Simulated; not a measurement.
# SiGeH6 (singlet): PBE-QIDH, RKS PBE0, RPA-PBE over a scan of the distance Ge1–H5 along a hydrogen transfer, cc-pVDZ, part 3 of 3

Gaussian basis; cc-pVDZ, all electrons in the functionals, frozen cores in the correlation of double hybrids and RPA. Earlier steps stand in the parts before.

**26. RPA-PBE, 2.156 Å**

in.yaml reads:

```yaml
crystal:
  periodic: [false, false, false]
  atoms:
    - {symbol: Ge, position_ang: [-1.101123, 0.016507, 0.000000]}
    - {symbol: H, position_ang: [-1.612573, 1.463106, 0.000001]}
    - {symbol: H, position_ang: [-1.612573, -0.706793, 1.252791]}
    - {symbol: H, position_ang: [-1.612573, -0.706793, -1.252792]}
    - {symbol: H, position_ang: [1.054877, 0.016507, 0.000000]}
    - {symbol: Si, position_ang: [2.742877, 0.016507, 0.000000]}
    - {symbol: H, position_ang: [3.355057, -0.857778, 1.090012]}
    - {symbol: H, position_ang: [3.355057, -0.857777, -1.090013]}
basis:
  gaussian: {orbitals: cc-pVDZ}
magnetization: {spin_polarized: true, initial_magnetization: 0}
hamiltonian: {xc: {name: PBE}}
correlation: {method: rpa, electrons: outside_noble_gas}
```

On the command line:

```
$ dft run in.yaml --threads 1 --pin off --events-out ev --progress --plain --max-ram 2393MiB
```

What it wrote, shortened:

```text
Functional definition: PBE
  name "PBE"
  cite "Perdew, Burke & Ernzerhof, Phys. Rev. Lett. 77, 3865 (1996) doi:10.1103/PhysRevLett.77.3865"
  parent pbe
[...]
767 factors; integrals over basis functions are off by at most 1.3e-3 eV
[...]
mean field -64476.16862112 eV, -2369.4554933095 hartree, gradient 5.3e-6 eV, S^2 0.174746; 6 other end points of the search recorded, 0 dependent functions left out
19 core orbitals not correlated: weight in the atoms' cores, before any rotation towards them, 0.998 or more for the frozen orbitals, at most 0.001 for the correlated occupied ones
reference -64424.87137432 eV, -2367.5703542600 hartree; 7, 7 occupied and 49, 49 virtual orbitals, 767 factors
Total energy: -64437.61340042 eV, -2368.0386150822 hartree
```

Wall time 10 s (1 thread of Intel Xeon Platinum 8375C at 2.90GHz, shared host).

From the report: ⟨S²⟩ of the determinant 0.175 (pure singlet: 0.00).

From 1.534 Å: +0.756 eV.

**27. RPA-PBE, 2.280 Å**

in.yaml reads:

```yaml
crystal:
  periodic: [false, false, false]
  atoms:
    - {symbol: Ge, position_ang: [-1.102294, 0.016507, 0.000000]}
    - {symbol: H, position_ang: [-1.613744, 1.463106, 0.000001]}
    - {symbol: H, position_ang: [-1.613743, -0.706793, 1.252791]}
    - {symbol: H, position_ang: [-1.613744, -0.706793, -1.252792]}
    - {symbol: H, position_ang: [1.177706, 0.016507, 0.000000]}
    - {symbol: Si, position_ang: [2.741706, 0.016507, 0.000000]}
    - {symbol: H, position_ang: [3.353887, -0.857778, 1.090012]}
    - {symbol: H, position_ang: [3.353887, -0.857777, -1.090013]}
basis:
  gaussian: {orbitals: cc-pVDZ}
magnetization: {spin_polarized: true, initial_magnetization: 0}
hamiltonian: {xc: {name: PBE}}
correlation: {method: rpa, electrons: outside_noble_gas}
```

Launched as before.

What it wrote, shortened:

```text
Functional definition: PBE
  name "PBE"
  cite "Perdew, Burke & Ernzerhof, Phys. Rev. Lett. 77, 3865 (1996) doi:10.1103/PhysRevLett.77.3865"
  parent pbe
[...]
767 factors; integrals over basis functions are off by at most 1.2e-3 eV
[...]
mean field -64476.07492058 eV, -2369.4520498780 hartree, gradient 8.9e-7 eV, S^2 0.463369; 6 other end points of the search recorded, 0 dependent functions left out
19 core orbitals not correlated: weight in the atoms' cores, before any rotation towards them, 0.998 or more for the frozen orbitals, at most 0.001 for the correlated occupied ones
reference -64425.15562125 eV, -2367.5808001419 hartree; 7, 7 occupied and 49, 49 virtual orbitals, 767 factors
Total energy: -64437.52401354 eV, -2368.0353301749 hartree
```

Wall time 12 s (1 thread of Intel Xeon Platinum 8375C at 2.90GHz, shared host).

From the report: ⟨S²⟩ of the determinant 0.463 (pure singlet: 0.00).

From 1.534 Å: +0.845 eV.

**28. RPA-PBE, 2.404 Å**

in.yaml reads:

```yaml
crystal:
  periodic: [false, false, false]
  atoms:
    - {symbol: Ge, position_ang: [-1.103464, 0.016507, 0.000000]}
    - {symbol: H, position_ang: [-1.614914, 1.463106, 0.000001]}
    - {symbol: H, position_ang: [-1.614914, -0.706793, 1.252791]}
    - {symbol: H, position_ang: [-1.614914, -0.706793, -1.252792]}
    - {symbol: H, position_ang: [1.300536, 0.016507, 0.000000]}
    - {symbol: Si, position_ang: [2.740536, 0.016507, 0.000000]}
    - {symbol: H, position_ang: [3.352716, -0.857778, 1.090012]}
    - {symbol: H, position_ang: [3.352716, -0.857777, -1.090013]}
basis:
  gaussian: {orbitals: cc-pVDZ}
magnetization: {spin_polarized: true, initial_magnetization: 0}
hamiltonian: {xc: {name: PBE}}
correlation: {method: rpa, electrons: outside_noble_gas}
```

Launched as before.

What it wrote, shortened:

```text
Functional definition: PBE
  name "PBE"
  cite "Perdew, Burke & Ernzerhof, Phys. Rev. Lett. 77, 3865 (1996) doi:10.1103/PhysRevLett.77.3865"
  parent pbe
[...]
766 factors; integrals over basis functions are off by at most 1.3e-3 eV
[...]
mean field -64475.88400570 eV, -2369.4450338856 hartree, gradient 2.5e-6 eV, S^2 0.664536; 9 other end points of the search recorded, 0 dependent functions left out
19 core orbitals not correlated: weight in the atoms' cores, before any rotation towards them, 0.998 or more for the frozen orbitals, at most 0.001 for the correlated occupied ones
reference -64425.34917820 eV, -2367.5879132288 hartree; 7, 7 occupied and 49, 49 virtual orbitals, 766 factors
Total energy: -64437.39360264 eV, -2368.0305376629 hartree
```

Wall time 14 s (1 thread of Intel Xeon Platinum 8375C at 2.90GHz, shared host).

From the report: ⟨S²⟩ of the determinant 0.665 (pure singlet: 0.00). The determinant is far from a pure spin state, so its energy mixes those of several spin states (harmless only where they are near-degenerate, as at dissociation).

From 1.534 Å: +0.976 eV.

**29. Against the wave-function levels**

No level is safe as a reference over these points; UCCSD(T) serves as a yardstick only. It comes from earlier runs at the same points. Energies in eV, counted from 1.534 Å; blanks weren't run or aren't comparable.

| level | 1.427 Å | 1.534 Å | 1.659 Å | 1.783 Å | 1.907 Å | 2.031 Å | 2.156 Å | 2.280 Å | 2.404 Å |
| --- | --- | --- | --- | --- | --- | --- | --- | --- | --- |
| UCCSD(T) | 0.128 | 0.000 | 0.085 | 0.304 | 0.553 | 0.766 | 0.857 | 0.849 | 0.911 |
| PBE-QIDH | 0.129 | 0.000 | 0.084 | 0.299 | 0.543 | 0.700 | 0.714 | 0.669 | 0.727 |
| RKS PBE0 | 0.156 | 0.000 | 0.037 | 0.187 | 0.369 | 0.539 | 0.694 | 0.875 | 1.176 |
| RPA-PBE | 0.129 | 0.000 | 0.081 | 0.271 | 0.472 | 0.626 | 0.756 | 0.845 | 0.976 |

Largest miss and mean time a point (UCCSD(T) took 25 s a point; shared hosts):

| level | largest miss (eV) | where | time a point |
| --- | --- | --- | --- |
| PBE-QIDH | -0.185 | 2.404 Å | 9.1 s |
| RKS PBE0 | +0.264 | 2.404 Å | 2.3 s |
| RPA-PBE | -0.140 | 2.031 Å | 7.5 s |

**30. Outcome**

The summary covers parts 1 to 3.

```
                  quantity                value
span of the UCCSD(T) curve             0.911 eV
    largest miss, PBE-QIDH  -0.185 eV (2.404 Å)
    largest miss, RKS PBE0  +0.264 eV (2.404 Å)
     largest miss, RPA-PBE  -0.140 eV (2.031 Å)
```

What this shows: Of the functionals, RPA-PBE keep the smallest largest miss at the points compared (at most 0.140 eV) and RKS PBE0 strays most (0.264 eV, at 2.404 Å). PBE-QIDH, RPA-PBE clearly break the spin symmetry at some points (⟨S²⟩ up to 0.94 above the pure value), so energy there is bought with a mixed spin. Functionals and the yardstick converge differently with the basis, so part of each miss in cc-pVDZ is the basis. The yardstick itself may be off where one determinant is a poor start.
